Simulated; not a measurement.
# GeH (quartet): one geometry, many settings at distance Ge1–H2 = 2.871 Å

Aim: run GeH (quartet) at one geometry under a spread of methods and options, and see what each costs and gives.

Computed with an electronic-structure code, Gaussian basis. Level: the settings change from run to run.

18 further runs of the same task are left out: 2 for a mislabelled method, 10 that didn't finish, 6 set aside as unsound or not needed.

**1. The geometry**

The geometry derives from a PBE0/def2-TZVP stationary point (not a proven minimum). One bond is set to the value named and the two fragments are kept rigid. No spin-orbit coupling is included. The filled d shell of Ge may be among the frozen orbitals whatever the setting's name suggests; the logs give the count.

2 atoms, charge 0, spin multiplicity 4.

Atoms are counted from 1 here; the program's logs count them from 0.

No contacts short enough for the rule that draws bonds.

As a file:

```xyz
2
charge 0, multiplicity 4
Ge    0.0000    0.0000    0.0000
H     0.0000    0.0000    2.8710
```

**2. CASSCF(5,7)/6-31G**

The input, in.yaml:

```yaml
crystal:
  periodic: [false, false, false]
  atoms:
    - {symbol: Ge, position_ang: [0.000000, 0.000000, 0.000000]}
    - {symbol: H, position_ang: [0.000000, 0.000000, 2.871000]}
basis:
  gaussian: {orbitals: 6-31G, fitting: {mean_field: def2-universal-jkfit}}
magnetization: {spin_polarized: false, initial_magnetization: 3}
hamiltonian: {pseudopotentials: {relativity: none}}
correlation: {active_space: {window: {electrons: 5, orbitals: 7}}}
output: {forces: true}
```

The run is started by

```
$ dft run in.yaml --threads 1 --pin off --events-out ev --progress --plain --max-ram 2393MiB
```

Output:

```text
Functional definition: HF
  name "HF"
  cite "Fock, Z. Phys. 61, 126 (1930) doi:10.1007/BF01340294"
  parent pbe
  exchange = exact_x
  correlation = 0
284 factors; integrals over basis functions are off by at most 1.8e-1 eV
mean field evaluation 1: about -56475.8979 eV, gradient 6.3e0 eV
mean field evaluation 2: about -56476.8490 eV, gradient 2.0e0 eV
mean field evaluation 4: about -56476.8997 eV, gradient 1.0e-1 eV
mean field evaluation 8: about -56476.5452 eV, gradient 2.6e-1 eV
mean field evaluation 16: about -56476.7185 eV, gradient 1.3e0 eV
mean field -56476.89971600 eV, -2075.4877831454 hartree, gradient 1.4e-6 eV, S^2 3.750000; 7 other end points of the search recorded, 0 dependent functions left out
reference -56476.89971600 eV, -2075.4877831454 hartree; 18, 15 occupied and 13, 16 virtual orbitals, 284 factors
state -56477.37729669 eV, -2075.5053339120 hartree
the calculation of the forces begins
Total energy: -56477.37729669 eV, -2075.5053339120 hartree
Atom 0 at     0.000000     0.000000     0.000000 Å, force    -0.000000    -0.000000     0.044473 eV/Å
Atom 1 at     0.000000     0.000000     2.871000 Å, force     0.000000     0.000000    -0.044473 eV/Å
Dipole moment:     0.020883     0.000004     0.034016 e Å
```

It took 1.2 s on 1 thread of AMD EPYC 9R14, shared host.

From the report: 245 determinants; active occupations 1.96, 1.00, 1.00, 1.00, 0.03, 0.00, 0.00.

**3. CCSDT(Q)/B on ROHF/6-31G***

The input, in.yaml:

```yaml
crystal:
  periodic: [false, false, false]
  atoms:
    - {symbol: Ge, position_ang: [0.000000, 0.000000, 0.000000]}
    - {symbol: H, position_ang: [0.000000, 0.000000, 2.871000]}
basis:
  gaussian: {orbitals: "6-31G*"}
magnetization: {spin_polarized: false, initial_magnetization: 3}
correlation: {method: ccsdt_q_b, electrons: outside_noble_gas}
```

Same command.

Output:

```text
Functional definition: HF
  name "HF"
  cite "Fock, Z. Phys. 61, 126 (1930) doi:10.1007/BF01340294"
  parent pbe
  exchange = exact_x
  correlation = 0
542 factors; integrals over basis functions are off by at most 5.2e-8 eV
mean field evaluation 1: about -56477.1430 eV, gradient 6.4e0 eV
mean field evaluation 2: about -56477.1469 eV, gradient 6.3e0 eV
mean field evaluation 4: about -56478.1432 eV, gradient 5.3e-1 eV
mean field evaluation 8: about -56478.1441 eV, gradient 3.2e-5 eV
mean field evaluation 16: about -56478.1440 eV, gradient 1.0e-1 eV
mean field evaluation 32: about -56477.9739 eV, gradient 7.0e-1 eV
mean field evaluation 64: about -56477.7981 eV, gradient 2.0e-5 eV
mean field evaluation 96: about -56477.7980 eV, gradient 1.5e-1 eV
mean field evaluation 128: about -56478.1441 eV, gradient 1.2e-2 eV
mean field -56478.14408536 eV, -2075.5335128760 hartree, gradient 7.9e-6 eV, S^2 3.750000; 9 other end points of the search recorded, 0 dependent functions left out
mean field evaluation 160: about -56478.2341 eV, gradient 1.2e0 eV
mean field evaluation 192: about -56478.0563 eV, gradient 1.2e0 eV
determinant -56478.14408536 eV, -2075.5335128760 hartree, with singles and doubles -56479.74780820 eV, -2075.5924486031 hartree
determinant -56477.79808052 eV, -2075.5207974327 hartree, with singles and doubles -56479.40683762 eV, -2075.5799181655 hartree
determinant -56478.14408536 eV, -2075.5335128760 hartree, with singles and doubles -56479.74671354 eV, -2075.5924083751 hartree
determinant -56477.79808052 eV, -2075.5207974327 hartree, with singles and doubles -56479.40443459 eV, -2075.5798298558 hartree
14 core orbitals not correlated: weight in the atoms' cores, before any rotation towards them, 1.000 or more for the frozen orbitals, at most 0.000 for the correlated occupied ones
reference -56478.14408536 eV, -2075.5335128760 hartree; 4, 1 occupied and 19, 22 virtual orbitals, 542 factors
second order -1.12337643 eV of doubles, -0.05401051 eV of singles
cycle   1  -1.47790695 eV  change   -3.0e-1 eV  update   5.0e-2
cycle   2  -1.62058567 eV  change   -1.4e-1 eV  update   2.0e-2
cycle   3  -1.63247134 eV  change   -1.2e-2 eV  update   4.8e-3
cycle   4  -1.63254147 eV  change   -7.0e-5 eV  update   2.0e-3
cycle   5  -1.63153796 eV  change    1.0e-3 eV  update   1.4e-3
cycle   6  -1.63271234 eV  change   -1.2e-3 eV  update   6.9e-4
cycle   7  -1.63304084 eV  change   -3.3e-4 eV  update   2.4e-4
cycle   8  -1.63283454 eV  change    2.1e-4 eV  update   1.3e-4
cycle   9  -1.63284787 eV  change   -1.3e-5 eV  update   7.4e-5
cycle  10  -1.63290215 eV  change   -5.4e-5 eV  update   2.8e-5
cycle  11  -1.63290461 eV  change   -2.5e-6 eV  update   9.6e-6
cycle  12  -1.63290003 eV  change    4.6e-6 eV  update   3.5e-6
cycle  13  -1.63290113 eV  change   -1.1e-6 eV  update   1.2e-6
cycle  14  -1.63290138 eV  change   -2.5e-7 eV  update   3.7e-7
perturbative correction -0.00071888 eV, -0.0000264184 hartree
Total energy: -56479.77770563 eV, -2075.5935473135 hartree
```

It took 2.5 s on 1 thread of AMD EPYC 9R14, shared host.

From the report: correlation -1.6336 eV; T1 0.018; largest double amplitude 0.08.

**4. CCSDT(Q)/B on ROHF/STO-3G**

The input, in.yaml:

```yaml
crystal:
  periodic: [false, false, false]
  atoms:
    - {symbol: Ge, position_ang: [0.000000, 0.000000, 0.000000]}
    - {symbol: H, position_ang: [0.000000, 0.000000, 2.871000]}
basis:
  gaussian: {orbitals: STO-3G}
magnetization: {spin_polarized: false, initial_magnetization: 3}
correlation: {method: ccsdt_q_b, electrons: outside_noble_gas, diis_vectors: 12}
```

Launched as before.

Output:

```text
Functional definition: HF
  name "HF"
  cite "Fock, Z. Phys. 61, 126 (1930) doi:10.1007/BF01340294"
  parent pbe
  exchange = exact_x
  correlation = 0
200 factors; integrals over basis functions are off by at most 3.6e-8 eV
mean field evaluation 1: about -55840.2233 eV, gradient 4.2e0 eV
mean field evaluation 2: about -55840.2261 eV, gradient 4.2e0 eV
mean field evaluation 4: about -55840.5854 eV, gradient 2.0e-1 eV
mean field evaluation 8: about -55840.5858 eV, gradient 4.2e-6 eV
mean field evaluation 16: about -55840.3963 eV, gradient 1.1e-6 eV
mean field evaluation 32: about -55840.3965 eV, gradient 1.5e-2 eV
mean field evaluation 64: about -55840.5858 eV, gradient 2.1e-3 eV
mean field -55840.58581386 eV, -2052.1036785510 hartree, gradient 4.2e-6 eV, S^2 3.750000; 7 other end points of the search recorded, 0 dependent functions left out
mean field evaluation 96: about -55840.5872 eV, gradient 8.6e-2 eV
determinant -55840.58581386 eV, -2052.1036785510 hartree, with singles and doubles -55840.94212612 eV, -2052.1167727848 hartree
determinant -55840.39627554 eV, -2052.0967131459 hartree, with singles and doubles -55840.75309052 eV, -2052.1098258547 hartree
determinant -55840.58581386 eV, -2052.1036785510 hartree, with singles and doubles -55840.94616127 eV, -2052.1169210738 hartree
determinant -55840.39627554 eV, -2052.0967131459 hartree, with singles and doubles -55840.75340730 eV, -2052.1098374962 hartree
14 core orbitals not correlated, not the lowest: weight in the atoms' cores, before any rotation towards them, 0.984 or more for the frozen orbitals, at most 0.010 for the correlated occupied ones
reference -55840.58581386 eV, -2052.1036785510 hartree; 4, 1 occupied and 1, 4 virtual orbitals, 200 factors
second order -0.19650519 eV of doubles, -0.00036627 eV of singles
cycle   1  -0.28566361 eV  change   -8.9e-2 eV  update   3.5e-2
cycle   2  -0.35646661 eV  change   -7.1e-2 eV  update   1.6e-2
cycle   3  -0.35555400 eV  change    9.1e-4 eV  update   3.2e-3
cycle   4  -0.36231806 eV  change   -6.8e-3 eV  update   1.7e-3
cycle   5  -0.35631261 eV  change    6.0e-3 eV  update   8.2e-4
cycle   6  -0.36663083 eV  change   -1.0e-2 eV  update   9.0e-4
cycle   7  -0.35508972 eV  change    1.2e-2 eV  update   1.4e-3
cycle   8  -0.35985284 eV  change   -4.8e-3 eV  update   1.1e-3
cycle   9  -0.36043838 eV  change   -5.9e-4 eV  update   1.1e-4
cycle  10  -0.36037109 eV  change    6.7e-5 eV  update   1.9e-5
cycle  11  -0.36035210 eV  change    1.9e-5 eV  update   4.2e-6
cycle  12  -0.36035179 eV  change    3.0e-7 eV  update   8.2e-8
perturbative correction 0.00000000 eV, 0.0000000000 hartree
Total energy: -55840.94616566 eV, -2052.1169212351 hartree
```

Wall time 0.48 s (1 thread of AMD EPYC 9R14, shared host).

From the report: correlation -0.3604 eV; T1 0.007; largest double amplitude 0.10.

**5. CCSDT(Q)/B on ROHF/cc-pVTZ-DK**

The input, in.yaml:

```yaml
crystal:
  periodic: [false, false, false]
  atoms:
    - {symbol: Ge, position_ang: [0.000000, 0.000000, 0.000000]}
    - {symbol: H, position_ang: [0.000000, 0.000000, 2.871000]}
basis:
  gaussian: {orbitals: cc-pVTZ-DK}
magnetization: {spin_polarized: false, initial_magnetization: 3}
correlation: {method: ccsdt_q_b, electrons: outside_noble_gas}
scf: {lower_state_search: off}
```

The command is unchanged.

Output:

```text
Functional definition: HF
  name "HF"
  cite "Fock, Z. Phys. 61, 126 (1930) doi:10.1007/BF01340294"
  parent pbe
  exchange = exact_x
  correlation = 0
these checks for a lower state are left out or cut short: stability, starts, cluster_reference, orbital_swaps, neighbouring_geometries, increment
557 factors; integrals over basis functions are off by at most 1.9e-7 eV
mean field evaluation 1: about -57076.5180 eV, gradient 6.3e0 eV
mean field evaluation 2: about -57076.5207 eV, gradient 6.3e0 eV
mean field evaluation 4: about -57077.5551 eV, gradient 6.2e-1 eV
mean field evaluation 8: about -57077.5557 eV, gradient 5.4e-5 eV
mean field -57077.55567244 eV, -2097.5614824053 hartree, gradient 1.8e-6 eV, S^2 3.750000; 0 other end points of the search recorded, 0 dependent functions left out
14 core orbitals not correlated: weight in the atoms' cores, before any rotation towards them, 1.000 or more for the frozen orbitals, at most 0.000 for the correlated occupied ones
reference -57077.55567244 eV, -2097.5614824053 hartree; 4, 1 occupied and 39, 42 virtual orbitals, 557 factors
second order -1.42761347 eV of doubles, -0.05597799 eV of singles
cycle   1  -1.76943174 eV  change   -2.8e-1 eV  update   5.0e-2
cycle   2  -1.94015545 eV  change   -1.7e-1 eV  update   2.1e-2
cycle   3  -1.94340214 eV  change   -3.2e-3 eV  update   4.5e-3
cycle   4  -1.94580693 eV  change   -2.4e-3 eV  update   2.1e-3
cycle   5  -1.94543608 eV  change    3.7e-4 eV  update   1.4e-3
cycle   6  -1.94499330 eV  change    4.4e-4 eV  update   8.5e-4
cycle   7  -1.94570879 eV  change   -7.2e-4 eV  update   4.1e-4
cycle   8  -1.94580285 eV  change   -9.4e-5 eV  update   1.6e-4
cycle   9  -1.94568568 eV  change    1.2e-4 eV  update   8.4e-5
cycle  10  -1.94573642 eV  change   -5.1e-5 eV  update   4.6e-5
cycle  11  -1.94573358 eV  change    2.8e-6 eV  update   2.7e-5
cycle  12  -1.94573068 eV  change    2.9e-6 eV  update   1.4e-5
cycle  13  -1.94572668 eV  change    4.0e-6 eV  update   7.9e-6
cycle  14  -1.94572591 eV  change    7.8e-7 eV  update   3.4e-6
cycle  15  -1.94572615 eV  change   -2.4e-7 eV  update   1.3e-6
cycle  16  -1.94572615 eV  change   -4.4e-9 eV  update   3.2e-7
perturbative correction -0.00109903 eV, -0.0000403886 hartree
Total energy: -57079.50249762 eV, -2097.6330269110 hartree
Relativity: scalar
Checks for a lower state left out: stability, starts, cluster_reference, orbital_swaps, neighbouring_geometries, increment
```

It took 6.5 s on 1 thread of AMD EPYC 9R14, shared host.

From the report: correlation -1.9468 eV; T1 0.019; largest double amplitude 0.07.

**6. CCSD on ROHF/x2c-TZVPPall**

The input, in.yaml:

```yaml
crystal:
  periodic: [false, false, false]
  atoms:
    - {symbol: Ge, position_ang: [0.000000, 0.000000, 0.000000]}
    - {symbol: H, position_ang: [0.000000, 0.000000, 2.871000]}
basis:
  gaussian: {orbitals: x2c-TZVPPall}
magnetization: {spin_polarized: false, initial_magnetization: 3}
correlation: {method: ccsd, electrons: valence}
scf: {omitted_lower_state_checks: [cluster_reference]}
```

Same command.

Output:

```text
Functional definition: HF
  name "HF"
  cite "Fock, Z. Phys. 61, 126 (1930) doi:10.1007/BF01340294"
  parent pbe
  exchange = exact_x
  correlation = 0
these checks for a lower state are left out or cut short: cluster_reference
389 factors; integrals over basis functions are off by at most 1.8e-3 eV
mean field evaluation 1: about -57076.4401 eV, gradient 6.3e0 eV
mean field evaluation 2: about -57076.4416 eV, gradient 6.3e0 eV
mean field evaluation 4: about -57077.4142 eV, gradient 7.1e-1 eV
mean field evaluation 8: about -57077.4155 eV, gradient 7.8e-5 eV
mean field evaluation 16: about -57077.0904 eV, gradient 8.4e-4 eV
mean field evaluation 32: about -57077.4111 eV, gradient 1.5e-1 eV
mean field evaluation 64: about -57077.0909 eV, gradient 3.4e-1 eV
mean field -57077.41552104 eV, -2097.5563319363 hartree, gradient 1.8e-6 eV, S^2 3.750000; 8 other end points of the search recorded, 0 dependent functions left out
9 core orbitals not correlated: weight in the atoms' cores, before any rotation towards them, 1.000 or more for the frozen orbitals, at most 0.000 for the correlated occupied ones
reference -57077.41552104 eV, -2097.5563319363 hartree; 9, 6 occupied and 44, 47 virtual orbitals, 389 factors
second order -5.15708322 eV of doubles, -0.06435918 eV of singles
cycle   1  -5.14410416 eV  change    7.8e-2 eV  update   6.0e-2
cycle   2  -5.35267325 eV  change   -2.1e-1 eV  update   1.9e-2
cycle   3  -5.36555191 eV  change   -1.3e-2 eV  update   7.9e-3
cycle   4  -5.36608576 eV  change   -5.3e-4 eV  update   2.6e-3
cycle   5  -5.36738602 eV  change   -1.3e-3 eV  update   1.3e-3
cycle   6  -5.36717018 eV  change    2.2e-4 eV  update   8.2e-4
cycle   7  -5.36728905 eV  change   -1.2e-4 eV  update   3.8e-4
cycle   8  -5.36739134 eV  change   -1.0e-4 eV  update   1.2e-4
cycle   9  -5.36735183 eV  change    4.0e-5 eV  update   5.8e-5
cycle  10  -5.36736968 eV  change   -1.8e-5 eV  update   2.8e-5
cycle  11  -5.36736823 eV  change    1.5e-6 eV  update   1.1e-5
Total energy: -57082.78288926 eV, -2097.7535790805 hartree
Relativity: scalar
Checks for a lower state left out: cluster_reference
```

Run time: 1.5 s. Hardware: 1 thread of AMD EPYC 9R14, shared host.

From the report: correlation -5.3674 eV; T1 0.013; largest double amplitude 0.06.

(Continued in part 2 of 2.)
